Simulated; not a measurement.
# TiAl₃: a normal mode against strain

A grid of calculations on TiAl3 (I4/mmm, No. 139; 4 atoms in the cell), to see where the energy is lowest and how it rises around there.

Method: DFT PBEsol, scalar-relativistic, plane waves, PAW.

1 further run of the same task is left out (set aside as unsound or not needed). Runs told in other sessions of the task aren't counted.

## 1. The system as given

It takes space group I4/mmm (No. 139, tetragonal). The conventional cell has a = 3.815 Å, b = 3.815 Å, c = 8.553 Å, α = 90.00°, β = 90.00°, γ = 90.00°. Ti (site symmetry 4/mmm) has 12 Al at 2.70 to 2.87 Å in its first shell of neighbours. Al (site symmetry 4/mmm) has 4 Ti at 2.70 Å and 8 Al at 2.87 Å in its first shell of neighbours. Al (site symmetry -4m2) has 8 Al at 2.70 to 2.87 Å and 4 Ti at 2.87 Å in its first shell of neighbours.

Coordinates:

```
Ti Al
1.0
    -1.90757    1.90757    4.27657
     1.90757   -1.90757    4.27657
     1.90757    1.90757   -4.27657
Ti Al
1 3
Direct
  0.00000 0.00000 0.00000
  0.50000 0.50000 0.00000
  0.75000 0.25000 0.50000
  0.25000 0.75000 0.50000
```

It goes back to an entry of the Materials Project, which need not be the stable form.

It is the result of an earlier relaxation at this level (volume 15.56 Å³/atom; gap on the mesh: none (metal)).

## 2. Plan of the scan

The energy is mapped over a normal mode and a strain (zone-centre modes of the cell shown) (x along [1 0 0], y along [0 1 0], z along [0 0 1] of the conventional cell).

- amplitude of mode 9 (343 cm⁻¹), largest displacement in the unstrained cell: 7 values from −0.113 to 0.113 Å
- strain +e along z and -e/2 along x and y: 7 values from −7.00 to 7.00 %

Nothing else is relaxed (the pattern is fixed in fractional coordinates). Energies count from the relaxed high-symmetry cell. Points are written as (first, second).

The modes come from a phonon run on the reference cell, made beforehand.

The patterns, per unit of each coordinate (Å):

```csv
atom,x1,y1,z1
Ti1,0.000,0.000,0.000
Al2,0.000,0.000,0.000
Al3,1.000,0.000,0.000
Al4,-1.000,0.000,0.000
```

Below, 6 of the grid's runs; all are launched alike.

## 3. Grid point (0.000 Å, −7.00 %)

Contents of input.yaml:

```yaml
crystal:
  lattice:
    - [-1.9743358609, 1.9743358609, 3.9772072446]
    - [1.9743358609, -1.9743358609, 3.9772072446]
    - [1.9743358609, 1.9743358609, -3.9772072446]
  atoms:
    - { symbol: Ti, position: [0.0, 0.0, 0.0] }
    - { symbol: Al, position: [0.5, 0.5, 0.0] }
    - { symbol: Al, position: [0.75, 0.25, 0.5] }
    - { symbol: Al, position: [0.25, 0.75, 0.5] }
basis:
  ecutwfc: 520.0
kpoints:
  mp_grid: { grid: [14, 14, 14] }
hamiltonian:
  xc: pbesol
  pseudopotentials: { kind: paw, paw: { folder: soft_1 } }
scf:
  occupations: { method: gaussian, width: 0.15 }
output:
  forces: true
  stress: true
  eigenvalues: true
```

Run with:

```console
dft run input.yaml --threads 2 --pin off --max-ram 4096MiB --backend cpu --events-out ev --progress --plain --runs-dir out
```

Output:

```text
Warning: <dir> the record states the generating functional pbe (its physics header spells it `PBE`), which answers neither for hamiltonian.xc's functional nor for the pbesol family's — results may be inconsistent (PPs are generated against a specific XC)
Warning: <dir> the record states the generating functional pbe (its physics header spells it `PBE`), which answers neither for hamiltonian.xc's functional nor for the pbesol family's — results may be inconsistent (PPs are generated against a specific XC)
Warning: RAYON_NUM_THREADS=2 ignored (pool sized by the plan → 2); use --threads N
Engine: dft, aarch64-unknown-linux-gnu
Pseudopotentials: kind: paw
Pseudopotential: Ti, paw, valence charge 12, recommended cutoff 420 eV (normal), <dir>
Pseudopotential: Al, paw, valence charge 3, recommended cutoff 420 eV (normal), <dir>
Functional definition: PBEsol
  exchange = pbesol_x
  correlation = pbesol_c
Crystal: 4 atoms, lattice volume = 62.013 Å³
Basis set: ecut = 520 eV, 1655 PW (Γ), exchange–correlation on 80×80×80 points (8 copies of the dense FFT grid, shifted against one another)
Bands: 15, of which v1, the nominal top of the filled ones, is band 11 counted from 1 (10 counted from 0)
Symmetry: 16 space group operations
Space group: I4/mmm (ITA 139), of the structure as read, at distance tolerance 4.0e-5 Å
k-points: 244 of 2744
Non-local potential: Ti, projectors of the file, l = 0: 3, l = 1: 2, l = 2: 3, l = 3: 1
Non-local potential: Al, projectors of the file, l = 0: 2, l = 1: 2, l = 2: 1
PAW form: soft (Blöchl's): semilocal exchange-correlation on the pseudo side does not see the compensation charge
PAW frozen core: Ti, regenerated for the run's functional, and the local potential with it (the file was generated under x = pbe(κ = 0.804, μ = 0.2195149727645171), c = pbe(β = 0.06672455060314922))
PAW frozen core: Al, regenerated for the run's functional, and the local potential with it (the file was generated under x = pbe(κ = 0.804, μ = 0.2195149727645171), c = pbe(β = 0.06672455060314922))
PAW one-centre angular grid: Ti, 590 points (default); XC on 64 Gauss nodes
PAW one-centre angular grid: Al, 110 points (default); XC on 64 Gauss nodes
Initial density: superposition of atomic densities (chi_scale 0.1, normalization cell, long waves kept (reshape's long-wave potential 0.00 eV rms))
Initial wavefunctions: pseudopotential atomic-orbital guess
Functional: x = pbesol(κ = 0.804, μ = 0.12345679012345678), c = pbesol(β = 0.046)
SCF iter   1: F=—  HF=-4049.266890 eV  |F-HF|=—  |Δ(HF+E_count)|=         —  Δρ=3.11e-2  dr2=6.40e-1  ethr=3.10e-3  ⟨swp⟩=5.2  Hψ=18884  notcnv=0
preconditioner: auto → Kerker (q_TF=auto, 2.278 Å⁻¹)  [metal: Δε(μ)=0.004 eV  Ē_g=5.492 eV  σ=0.150 eV  W_gap=0.02  n_scr=14 (ndim 8)  ℏωp=17.0 eV  f_vac=0.000  D(μ)=2.49/eV (n_scr^D=14)]
SCF iter   2: F=—  HF=-4049.073614 eV  |F-HF|=—  |Δ(HF+E_count)|=   1.93e-1  Δρ=1.91e-2  dr2=2.76e-1  ethr=3.05e-3  ⟨swp⟩=2.0  Hψ=6590  notcnv=0  defer=1
SCF iter   3: F=—  HF=-4048.927769 eV  |F-HF|=—  |Δ(HF+E_count)|=   1.46e-1  Δρ=2.48e-3  dr2=4.47e-3  ethr=1.31e-3  ⟨swp⟩=3.0  Hψ=6236  notcnv=0  defer=2
SCF iter   4: F=—  HF=-4048.925619 eV  |F-HF|=—  |Δ(HF+E_count)|=   2.15e-3  Δρ=5.03e-4  dr2=1.21e-4  ethr=2.13e-5  ⟨swp⟩=2.8  Hψ=5736  notcnv=0  defer=2
SCF iter   5: F=—  HF=-4048.925577 eV  |F-HF|=—  |Δ(HF+E_count)|=   4.19e-5  Δρ=9.23e-5  dr2=7.99e-6  ethr=5.77e-7  ⟨swp⟩=2.0  Hψ=5224  notcnv=0  defer=2
SCF iter   6: F=—  HF=-4048.925579 eV  |F-HF|=—  |Δ(HF+E_count)|=   1.99e-6  Δρ=1.93e-5  dr2=2.05e-7  ethr=3.81e-8  ⟨swp⟩=2.1  Hψ=4451  notcnv=0  defer=3
SCF iter   7: F=-4048.925579 eV  HF=-4048.925579 eV  |F-HF|=5.61e-9  |Δ(HF+E_count)|=   3.32e-8  Δρ=3.78e-6  dr2=8.42e-9  ethr=4.76e-10  ⟨swp⟩=4.0  Hψ=13535  notcnv=0
SCF 1 converged in 7 iterations: F = -4048.925579 eV  dr2 = 8.42e-9
SCF converged after 7 iterations
Free energy (F): -4048.925579 eV
Harris-Foulkes:  -4048.925579 eV  (|F-HF|=5.61e-9)
Internal energy: -4048.896562 eV  (E = F + TS)
E sigma→0 (E₀):  -4048.911070 eV
Entropy (-TS):   -0.029018 eV (-7.254 meV/atom)
Fermi energy:    9.771930 eV
--- Per-component energies (eV) ---
  E_band       = -148.525538
  E_kinetic    = 352.290933
  E_local      = -1235.018573  (includes V_loc(G=0)·N_el)
  E_nonlocal   = 93.847157
  E_hartree    = 530.114794
  E_xc         = -229.235902
  E_vxc        = -235.307206  (∫ρ·V_xc dr)
  E_paw        = -2388.260470  (= ΣΔE_a)
  E_vpaw       = -184.564412  (= ΣTr[D̂ρ^β])
  E_aug_tail   = -0.000025  (compensation charges beyond the density's cutoff)
  E_ewald      = -1172.831277
  E_core_change = 0.196802  (= ΣΔE_core)
  E_smearing   = -0.029018  (= −TS)
  E_closure    = -0.000000  (closes the sum)
  Σ components = -4048.925579   (vs F -4048.925579, Δ=0.00e0)
--- Forces (eV/Å), atoms counted from 1 ---
  atom   1  Ti     0.00000000     0.00000000    -0.00000000
  atom   2  Al     0.00000000     0.00000000     0.00000000
  atom   3  Al     0.00000000     0.00000000     0.00000000
  atom   4  Al     0.00000000    -0.00000000     0.00000000
  max |Σ_I F_I| component: 1.39e-17 eV/Å
--- Stress (GPa, compression-positive) ---
       -4.792172       0.000000      -0.000000
        0.000000      -4.792172       0.000000
        0.000000      -0.000000      12.271028
  P = ⅓ Tr σ = 0.8956 GPa (8.956 kbar)
--- Band table (eV; the first three rows and the last of 244) ---
  k-point 0: bands = ["-46.4595", "-22.9015", "-22.9015", "-22.8007", "-0.4536", "7.6545", "7.9051", "8.0903", "8.1337", "8.1337", "10.4005", "10.9962", "10.9962", "11.7442", "11.8890"]
  k-point 1: bands = ["-46.4594", "-22.9026", "-22.9024", "-22.8006", "-0.3535", "7.5055", "7.7300", "7.8386", "7.9707", "8.5394", "9.8347", "11.1360", "11.2401", "11.6912", "12.0858"]
  k-point 2: bands = ["-46.4592", "-22.9054", "-22.9047", "-22.8004", "-0.0556", "7.0601", "7.2123", "7.6963", "7.9299", "8.8978", "8.9613", "11.4203", "11.4378", "11.4493", "12.6858"]
  k-point 243: bands = ["-46.4594", "-22.9021", "-22.9021", "-22.8056", "1.5651", "2.2293", "7.2274", "8.2259", "8.2259", "9.4146", "10.3673", "10.3673", "10.6283", "12.8421", "14.3847"]
```

Run time: 17 s. Hardware: 2 threads of Arm Neoverse N1, shared host; peak memory 0.55 GiB.

On the map this point reads 250 meV.

## 4. Grid point (0.000 Å, 7.00 %)

input.yaml, as its differences from that of step 3:

```diff
@@ -2,5 +2,5 @@
   lattice:
-    - [-1.9743358609, 1.9743358609, 3.9772072446]
-    - [1.9743358609, -1.9743358609, 3.9772072446]
-    - [1.9743358609, 1.9743358609, -3.9772072446]
+    - [-1.8408058993, 1.8408058993, 4.5759266148]
+    - [1.8408058993, -1.8408058993, 4.5759266148]
+    - [1.8408058993, 1.8408058993, -4.5759266148]
   atoms:
@@ -23 +23,5 @@
   eigenvalues: true
+  write_density: true
+  write_potential: true
+  elf: true
+  volumetric_format: npy
```

Run with:

```console
dft run input.yaml --threads 2 --pin off --max-ram 4096MiB --backend cpu --events-out ev --progress --plain --runs-dir out
```

Output:

```text
Warning: <dir> the record states the generating functional pbe (its physics header spells it `PBE`), which answers neither for hamiltonian.xc's functional nor for the pbesol family's — results may be inconsistent (PPs are generated against a specific XC)
Warning: <dir> the record states the generating functional pbe (its physics header spells it `PBE`), which answers neither for hamiltonian.xc's functional nor for the pbesol family's — results may be inconsistent (PPs are generated against a specific XC)
Warning: RAYON_NUM_THREADS=2 ignored (pool sized by the plan → 2); use --threads N
[... 7 set-up lines as earlier in the session ...]
Crystal: 4 atoms, lattice volume = 62.023 Å³
Basis set: ecut = 520 eV, 1677 PW (Γ), exchange–correlation on 80×80×80 points (8 copies of the dense FFT grid, shifted against one another)
Bands: 15, of which v1, the nominal top of the filled ones, is band 11 counted from 1 (10 counted from 0)
[... 2 set-up lines as earlier in the session ...]
k-points: 244 of 2744
[... 10 set-up lines as earlier in the session ...]
SCF iter   1: F=—  HF=-4049.286810 eV  |F-HF|=—  |Δ(HF+E_count)|=         —  Δρ=3.08e-2  dr2=8.23e-1  ethr=3.10e-3  ⟨swp⟩=5.2  Hψ=18891  notcnv=0
preconditioner: auto → Kerker (q_TF=auto, 2.278 Å⁻¹)  [metal: Δε(μ)=0.010 eV  Ē_g=5.630 eV  σ=0.150 eV  W_gap=0.04  n_scr=10 (ndim 8)  ℏωp=17.0 eV  f_vac=0.000  D(μ)=1.27/eV (n_scr^D=10)]
SCF iter   2: F=—  HF=-4049.064584 eV  |F-HF|=—  |Δ(HF+E_count)|=   2.22e-1  Δρ=1.92e-2  dr2=3.60e-1  ethr=3.10e-3  ⟨swp⟩=2.0  Hψ=6603  notcnv=0  defer=17
SCF iter   3: F=—  HF=-4048.898028 eV  |F-HF|=—  |Δ(HF+E_count)|=   1.67e-1  Δρ=2.12e-3  dr2=2.28e-3  ethr=1.71e-3  ⟨swp⟩=2.3  Hψ=6009  notcnv=0  defer=19
SCF iter   4: F=—  HF=-4048.897116 eV  |F-HF|=—  |Δ(HF+E_count)|=   9.12e-4  Δρ=6.09e-4  dr2=2.05e-4  ethr=1.08e-5  ⟨swp⟩=2.6  Hψ=6648  notcnv=0  defer=22
SCF iter   5: F=—  HF=-4048.897048 eV  |F-HF|=—  |Δ(HF+E_count)|=   6.79e-5  Δρ=8.89e-5  dr2=7.42e-6  ethr=9.76e-7  ⟨swp⟩=2.0  Hψ=5124  notcnv=0  defer=22
SCF iter   6: F=—  HF=-4048.897046 eV  |F-HF|=—  |Δ(HF+E_count)|=   1.60e-6  Δρ=1.71e-5  dr2=1.82e-7  ethr=3.53e-8  ⟨swp⟩=2.2  Hψ=4462  notcnv=0  defer=22
SCF iter   7: F=-4048.897046 eV  HF=-4048.897046 eV  |F-HF|=4.06e-9  |Δ(HF+E_count)|=   3.86e-8  Δρ=2.97e-6  dr2=5.84e-9  ethr=4.76e-10  ⟨swp⟩=8.0  Hψ=21984  notcnv=0
SCF 1 converged in 7 iterations: F = -4048.897046 eV  dr2 = 5.84e-9
SCF converged after 7 iterations
Free energy (F): -4048.897046 eV
Harris-Foulkes:  -4048.897046 eV  (|F-HF|=4.06e-9)
Internal energy: -4048.882624 eV  (E = F + TS)
E sigma→0 (E₀):  -4048.889835 eV
Entropy (-TS):   -0.014422 eV (-3.606 meV/atom)
Fermi energy:    9.706858 eV
--- Per-component energies (eV) ---
  E_band       = -148.963726
  E_kinetic    = 352.009994
  E_local      = -1257.942038  (includes V_loc(G=0)·N_el)
  E_nonlocal   = 94.581343
  E_hartree    = 541.178127
  E_xc         = -229.248266
  E_vxc        = -235.286788  (∫ρ·V_xc dr)
  E_paw        = -2388.437489  (= ΣΔE_a)
  E_vpaw       = -184.681381  (= ΣTr[D̂ρ^β])
  E_aug_tail   = -0.000024  (compensation charges beyond the density's cutoff)
  E_ewald      = -1161.221074
  E_core_change = 0.196802  (= ΣΔE_core)
  E_smearing   = -0.014422  (= −TS)
  E_closure    = 0.000000  (closes the sum)
  Σ components = -4048.897046   (vs F -4048.897046, Δ=0.00e0)
--- Forces (eV/Å), atoms counted from 1 ---
  atom   1  Ti    -0.00000000     0.00000000     0.00000000
  atom   2  Al     0.00000000     0.00000000     0.00000000
  atom   3  Al     0.00000000     0.00000000     0.00000000
  atom   4  Al     0.00000000     0.00000000     0.00000000
  max |Σ_I F_I| component: 1.39e-17 eV/Å
--- Stress (GPa, compression-positive) ---
        8.939537      -0.000000       0.000000
       -0.000000       8.939537       0.000000
       -0.000000       0.000000     -12.185713
  P = ⅓ Tr σ = 1.8978 GPa (18.978 kbar)
--- Band table (eV; the first three rows and the last of 244) ---
  k-point 0: bands = ["-46.4441", "-22.8507", "-22.8491", "-22.8491", "-0.4914", "5.9798", "6.3587", "8.3875", "8.8263", "8.8263", "10.6752", "11.9842", "12.0305", "12.0305", "12.8132"]
  k-point 1: bands = ["-46.4439", "-22.8513", "-22.8510", "-22.8503", "-0.3763", "6.0869", "6.3768", "8.2914", "8.4808", "8.6581", "10.2692", "11.8265", "12.0689", "12.1030", "12.8394"]
  k-point 2: bands = ["-46.4433", "-22.8573", "-22.8561", "-22.8493", "-0.0341", "6.3904", "6.4118", "7.7498", "8.0593", "8.2882", "9.3967", "11.7360", "12.1116", "12.2283", "12.8182"]
  k-point 243: bands = ["-46.4441", "-22.8527", "-22.8492", "-22.8492", "0.7913", "1.9597", "8.0169", "9.2944", "9.3420", "9.3420", "10.5005", "10.5005", "10.7361", "12.5541", "14.3705"]
```

It took 23 s on 2 threads of Arm Neoverse N1, shared host; peak memory 0.56 GiB.

Axes a, b and c in the maps are those of this run's conventional cell (a, b, c = 3.682, 3.682, 9.152 Å).

Density in a lattice plane of the grid's cell (edges 3.68 and 9.15 Å, at 0.000 of the third edge), which holds Ti and Al.

Values in e/Å³, 12 rows by 6 columns:
```
 1.47  0.41  0.18  0.18  0.18  0.41
 0.17  0.19  0.22  0.19  0.22  0.19
 0.15  0.20  0.15  0.05  0.15  0.20
 0.13  0.16  0.21  0.19  0.21  0.16
 0.15  0.21  0.20  0.18  0.20  0.21
 0.06  0.17  0.22  0.17  0.22  0.17
 0.15  0.21  0.20  0.18  0.20  0.21
 0.13  0.16  0.21  0.19  0.21  0.16
 0.15  0.20  0.15  0.05  0.15  0.20
 0.17  0.19  0.22  0.19  0.22  0.19
 1.47  0.41  0.18  0.18  0.18  0.41
12.19  3.06  0.19  0.17  0.19  3.06
```
Columns run along the first of these edges and rows up along the second, over one cell in 6 and 12 even steps from the bottom left corner. Atoms in the plane (fractional): Ti at (0.00, 0.00), Al at (0.00, 0.50), Al at (0.50, 0.75), Al at (0.50, 0.25).

ELF in the same plane.

Values, 12 rows by 6 columns:
```
0.50 0.16 0.30 0.56 0.30 0.16
0.36 0.52 0.59 0.38 0.59 0.52
0.37 0.53 0.15 0.77 0.15 0.53
0.20 0.37 0.54 0.38 0.54 0.37
0.18 0.57 0.64 0.56 0.64 0.57
0.84 0.24 0.68 0.47 0.68 0.24
0.18 0.57 0.64 0.56 0.64 0.57
0.20 0.37 0.54 0.38 0.54 0.37
0.37 0.53 0.15 0.77 0.15 0.53
0.36 0.52 0.59 0.38 0.59 0.52
0.50 0.16 0.30 0.56 0.30 0.16
0.53 0.65 0.11 0.47 0.11 0.65
```
Columns run along the first of these edges and rows up along the second, over one cell in 6 and 12 even steps from the bottom left corner. Atoms in the plane (fractional): Ti at (0.00, 0.00), Al at (0.00, 0.50), Al at (0.50, 0.75), Al at (0.50, 0.25).

Both are smooth fields of the valence electrons: close to the nuclei they are not physical.

The highest ELF values outside the cores: 0.74 on the Al–Al line, 1.3 Å from Al; 0.72 beside Al, off the lines to its neighbours, 1.0 Å from Al.

That is 278 meV from the zero.

## 5. Grid point (0.000 Å, −2.33 %)

input.yaml, as its differences from that of step 4:

```diff
@@ -2,5 +2,5 @@
   lattice:
-    - [-1.8408058993, 1.8408058993, 4.5759266148]
-    - [1.8408058993, -1.8408058993, 4.5759266148]
-    - [1.8408058993, 1.8408058993, -4.5759266148]
+    - [-1.9297940809, 1.9297940809, 4.1769229202]
+    - [1.9297940809, -1.9297940809, 4.1769229202]
+    - [1.9297940809, 1.9297940809, -4.1769229202]
   atoms:
@@ -23,5 +23 @@
   eigenvalues: true
-  write_density: true
-  write_potential: true
-  elf: true
-  volumetric_format: npy
```

Run with:

```console
dft run input.yaml --threads 2 --pin off --max-ram 4096MiB --backend cpu --events-out ev --progress --plain --runs-dir out
```

Output:

```text
Warning: <dir> the record states the generating functional pbe (its physics header spells it `PBE`), which answers neither for hamiltonian.xc's functional nor for the pbesol family's — results may be inconsistent (PPs are generated against a specific XC)
Warning: <dir> the record states the generating functional pbe (its physics header spells it `PBE`), which answers neither for hamiltonian.xc's functional nor for the pbesol family's — results may be inconsistent (PPs are generated against a specific XC)
Warning: RAYON_NUM_THREADS=2 ignored (pool sized by the plan → 2); use --threads N
[... 7 set-up lines as earlier in the session ...]
Crystal: 4 atoms, lattice volume = 62.221 Å³
Basis set: ecut = 520 eV, 1687 PW (Γ), exchange–correlation on 80×80×80 points (8 copies of the dense FFT grid, shifted against one another)
Bands: 15, of which v1, the nominal top of the filled ones, is band 11 counted from 1 (10 counted from 0)
[... 2 set-up lines as earlier in the session ...]
k-points: 244 of 2744
[... 10 set-up lines as earlier in the session ...]
SCF iter   1: F=—  HF=-4049.496362 eV  |F-HF|=—  |Δ(HF+E_count)|=         —  Δρ=3.08e-2  dr2=6.56e-1  ethr=3.10e-3  ⟨swp⟩=5.2  Hψ=18792  notcnv=0
preconditioner: auto → Kerker (q_TF=auto, 2.277 Å⁻¹)  [metal: Δε(μ)=0.013 eV  Ē_g=5.573 eV  σ=0.150 eV  W_gap=0.05  n_scr=10 (ndim 8)  ℏωp=17.0 eV  f_vac=0.000  D(μ)=1.89/eV (n_scr^D=14)]
SCF iter   2: F=—  HF=-4049.299223 eV  |F-HF|=—  |Δ(HF+E_count)|=   1.97e-1  Δρ=1.90e-2  dr2=2.86e-1  ethr=3.10e-3  ⟨swp⟩=2.0  Hψ=6600  notcnv=0  defer=2
SCF iter   3: F=—  HF=-4049.149135 eV  |F-HF|=—  |Δ(HF+E_count)|=   1.50e-1  Δρ=2.36e-3  dr2=3.98e-3  ethr=1.36e-3  ⟨swp⟩=2.8  Hψ=6193  notcnv=0  defer=3
SCF iter   4: F=—  HF=-4049.147261 eV  |F-HF|=—  |Δ(HF+E_count)|=   1.87e-3  Δρ=5.13e-4  dr2=1.23e-4  ethr=1.90e-5  ⟨swp⟩=2.8  Hψ=6098  notcnv=0  defer=3
SCF iter   5: F=—  HF=-4049.147218 eV  |F-HF|=—  |Δ(HF+E_count)|=   4.27e-5  Δρ=9.46e-5  dr2=8.47e-6  ethr=5.87e-7  ⟨swp⟩=2.0  Hψ=5221  notcnv=0  defer=3
SCF iter   6: F=—  HF=-4049.147219 eV  |F-HF|=—  |Δ(HF+E_count)|=   1.62e-6  Δρ=1.87e-5  dr2=2.14e-7  ethr=4.03e-8  ⟨swp⟩=2.1  Hψ=4392  notcnv=0  defer=6
SCF iter   7: F=-4049.147219 eV  HF=-4049.147219 eV  |F-HF|=6.73e-9  |Δ(HF+E_count)|=   3.06e-8  Δρ=3.85e-6  dr2=9.14e-9  ethr=4.76e-10  ⟨swp⟩=4.3  Hψ=13839  notcnv=0
SCF 1 converged in 7 iterations: F = -4049.147219 eV  dr2 = 9.14e-9
SCF converged after 7 iterations
Free energy (F): -4049.147219 eV
Harris-Foulkes:  -4049.147219 eV  (|F-HF|=6.73e-9)
Internal energy: -4049.125298 eV  (E = F + TS)
E sigma→0 (E₀):  -4049.136259 eV
Entropy (-TS):   -0.021921 eV (-5.480 meV/atom)
Fermi energy:    9.667773 eV
--- Per-component energies (eV) ---
  E_band       = -149.688798
  E_kinetic    = 351.630929
  E_local      = -1241.398005  (includes V_loc(G=0)·N_el)
  E_nonlocal   = 93.855673
  E_hartree    = 532.879416
  E_xc         = -229.099977
  E_vxc        = -235.126493  (∫ρ·V_xc dr)
  E_paw        = -2388.181748  (= ΣΔE_a)
  E_vpaw       = -184.406357  (= ΣTr[D̂ρ^β])
  E_aug_tail   = -0.000024  (compensation charges beyond the density's cutoff)
  E_ewald      = -1169.008363
  E_core_change = 0.196802  (= ΣΔE_core)
  E_smearing   = -0.021921  (= −TS)
  E_closure    = 0.000000  (closes the sum)
  Σ components = -4049.147219   (vs F -4049.147219, Δ=0.00e0)
--- Forces (eV/Å), atoms counted from 1 ---
  atom   1  Ti     0.00000000    -0.00000000    -0.00000000
  atom   2  Al     0.00000000    -0.00000000     0.00000000
  atom   3  Al     0.00000000     0.00000000     0.00000000
  atom   4  Al    -0.00000000     0.00000000    -0.00000000
  max |Σ_I F_I| component: 1.73e-18 eV/Å
--- Stress (GPa, compression-positive) ---
       -2.026931       0.000000       0.000000
        0.000000      -2.026931      -0.000000
        0.000000       0.000000       4.182305
  P = ⅓ Tr σ = 0.0428 GPa (0.428 kbar)
--- Band table (eV; the first three rows and the last of 244) ---
  k-point 0: bands = ["-46.5162", "-22.9511", "-22.9511", "-22.8606", "-0.4808", "7.0533", "7.2835", "8.1631", "8.3059", "8.3059", "10.4553", "11.2517", "11.2517", "11.8577", "11.9970"]
  k-point 1: bands = ["-46.5161", "-22.9524", "-22.9522", "-22.8604", "-0.3761", "7.1388", "7.1551", "7.9915", "8.0472", "8.3914", "9.9452", "11.3754", "11.4362", "11.6844", "12.3153"]
  k-point 2: bands = ["-46.5158", "-22.9560", "-22.9553", "-22.8600", "-0.0645", "6.8778", "7.3279", "7.3725", "7.7776", "8.5349", "9.0260", "11.5027", "11.6199", "11.6228", "12.7603"]
  k-point 243: bands = ["-46.5161", "-22.9515", "-22.9515", "-22.8643", "1.2712", "2.0870", "7.4908", "8.5586", "8.5586", "9.4098", "10.3403", "10.3404", "10.6060", "12.7648", "14.4264"]
```

It took 17 s on 2 threads of Arm Neoverse N1, shared host; peak memory 0.55 GiB.

That is 28 meV from the zero.

[end of part 1 of 2]
